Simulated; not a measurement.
Geometry optimisation, DFT PBE-D3(BJ), scalar-relativistic, plane waves, PAW.

Input file:

```yaml
crystal:
  lattice:
    - [-4.754, -2.744723, 4.33]
    - [4.754, -2.744723, 4.33]
    - [0.0, 5.489446, 4.33]
  atoms:
    - { symbol: Ga, position: [0.1425432, 0.1499472, 0.1493788], spin: 1.0 }
    - { symbol: Al, position: [0.6458578, 0.6535372, 0.638299] }
    - { symbol: Al, position: [0.8528603, 0.8464533, 0.8553121] }
    - { symbol: O, position: [0.6028705, 0.4044435, 0.7488175] }
    - { symbol: O, position: [0.7491957, 0.5972154, 0.4022703] }
    - { symbol: O, position: [0.4022149, 0.7443143, 0.6028182] }
    - { symbol: O, position: [0.4068787, 0.5942466, 0.2410167] }
    - { symbol: O, position: [0.2581971, 0.4036797, 0.5954495] }
    - { symbol: O, position: [0.5963808, 0.2494497, 0.3995254] }
    - { symbol: Al, position: [0.844582, 0.857655, 0.3540482] }
    - { symbol: Al, position: [0.6446749, 0.6499222, 0.1458024] }
    - { symbol: Al, position: [0.1463837, 0.1372852, 0.648068] }
    - { symbol: Al, position: [0.3505363, 0.3556856, 0.8505216] }
    - { symbol: O, position: [0.0996859, 0.9070015, 0.7493659] }
    - { symbol: O, position: [0.2551064, 0.0971153, 0.4066273] }
    - { symbol: O, position: [0.9057248, 0.2554076, 0.5918318] }
    - { symbol: O, position: [0.9000987, 0.0905493, 0.2537043] }
    - { symbol: O, position: [0.7499474, 0.9050218, 0.5989875] }
    - { symbol: O, position: [0.0923144, 0.7515636, 0.4080398] }
    - { symbol: Al, position: [0.8515307, 0.3489035, 0.845197] }
    - { symbol: Al, position: [0.6547806, 0.1480072, 0.6497033] }
    - { symbol: Al, position: [0.1444383, 0.6414712, 0.1476692] }
    - { symbol: Al, position: [0.3561075, 0.8520317, 0.3522209] }
    - { symbol: O, position: [0.0986863, 0.40173, 0.2489301] }
    - { symbol: O, position: [0.2464571, 0.600716, 0.9051114] }
    - { symbol: O, position: [0.899159, 0.748248, 0.0953167] }
    - { symbol: O, position: [0.9020965, 0.5944909, 0.7526312] }
    - { symbol: O, position: [0.7515311, 0.4067914, 0.0903129] }
    - { symbol: O, position: [0.0937346, 0.2452572, 0.9021857] }
    - { symbol: Al, position: [0.3565219, 0.8396525, 0.8521765] }
    - { symbol: Al, position: [0.1569175, 0.6503502, 0.6542018] }
    - { symbol: Al, position: [0.6528885, 0.1436245, 0.145597] }
    - { symbol: Al, position: [0.8503188, 0.3546615, 0.3542689] }
    - { symbol: O, position: [0.5999277, 0.9037498, 0.251215] }
    - { symbol: O, position: [0.7527129, 0.0904607, 0.9024075] }
    - { symbol: O, position: [0.4082807, 0.2469586, 0.1034824] }
    - { symbol: O, position: [0.4020033, 0.0966226, 0.7538648] }
    - { symbol: O, position: [0.2545531, 0.902677, 0.0900398] }
    - { symbol: O, position: [0.600642, 0.738414, 0.9020965] }
magnetization:
  spin_polarized: true
total_charge: -2
basis:
  ecutwfc: 420.0
kpoints:
  mp_grid: { grid: [2, 2, 2] }
hamiltonian:
  xc: pbe
  dispersion: d3bj
  pseudopotentials: { kind: paw, paw: { folder: soft_1 } }
scf:
  occupations: { method: fermi_dirac, width: 0.05 }
  lower_state_search: "off"
relax:
  f_tol: 0.03
  max_steps: 60
  adjacent_minimum: "off"
```

Command:

```bash
$ dft run input.yaml --threads 4 --pin off --max-ram 10240MiB --backend cpu --events-out ev --progress --plain --runs-dir out
```

**Question.** Where does it end, and by what steps?

**Answer.** It converged. Limits of this set-up: coarse k mesh, a small cell, in which the defect meets its images, charged cell in a uniform background, uncorrected. After 5 steps the energy has fallen by 3.296 eV; Ga1 moved furthest, 0.23 Å.

```json
{"step": "0", "energy less start (eV)": "0.0000", "largest force component (eV/Å)": "3.894", "accepted": "yes"}
{"step": "1", "energy less start (eV)": "-2.1746", "largest force component (eV/Å)": "2.561", "accepted": "yes"}
{"step": "2", "energy less start (eV)": "-3.2438", "largest force component (eV/Å)": "0.655", "accepted": "yes"}
{"step": "3", "energy less start (eV)": "-3.2922", "largest force component (eV/Å)": "0.125", "accepted": "yes"}
{"step": "4", "energy less start (eV)": "-3.2961", "largest force component (eV/Å)": "0.036", "accepted": "yes"}
{"step": "5", "energy less start (eV)": "-3.2964", "largest force component (eV/Å)": "0.006", "accepted": "yes"}
```

```xyz
39
Lattice="-4.7540 -2.7447 4.3300 4.7540 -2.7447 4.3300 0.0000 5.4894 4.3300" Properties=species:S:1:pos:R:3
Ga -0.009 -0.001 2.134
Al -0.009 -0.001 8.422
Al -0.009 0.000 11.097
O -0.937 1.342 7.568
O -0.708 -1.475 7.568
O 1.618 0.132 7.568
O 0.975 -1.456 5.448
O 0.760 1.580 5.448
O -1.762 -0.125 5.448
Al -0.006 -2.769 8.885
Al 0.000 -2.738 6.235
Al -0.018 2.620 4.110
Al 0.004 2.706 6.717
O 3.829 1.365 7.579
O -0.840 1.361 3.179
O -3.128 0.111 7.593
O -3.827 -1.351 5.393
O 0.703 -1.261 9.742
O 3.092 -0.073 5.378
Al -2.408 1.381 8.886
Al -2.385 1.361 6.235
Al 2.265 -1.303 4.110
Al 2.328 -1.366 6.717
O 1.586 0.038 3.179
O 1.647 2.645 7.594
O -0.745 -4.007 7.579
O -1.457 0.013 9.742
O -1.622 -2.650 5.378
O 0.731 3.981 5.393
Al 2.387 1.386 8.886
Al 2.358 1.376 6.235
Al -2.275 -1.319 4.110
Al -2.360 -1.342 6.717
O 1.454 -2.757 7.593
O -3.111 2.640 7.579
O -0.773 -1.402 3.179
O -1.497 2.721 5.378
O 3.070 -2.632 5.393
O 0.727 1.246 9.742
```

Whether the end is a true minimum wasn't checked by a vibrational analysis.

Time of the run: 100 s on 4 threads of Arm Neoverse V2, with other jobs on the host, peak memory 1.5 GiB.
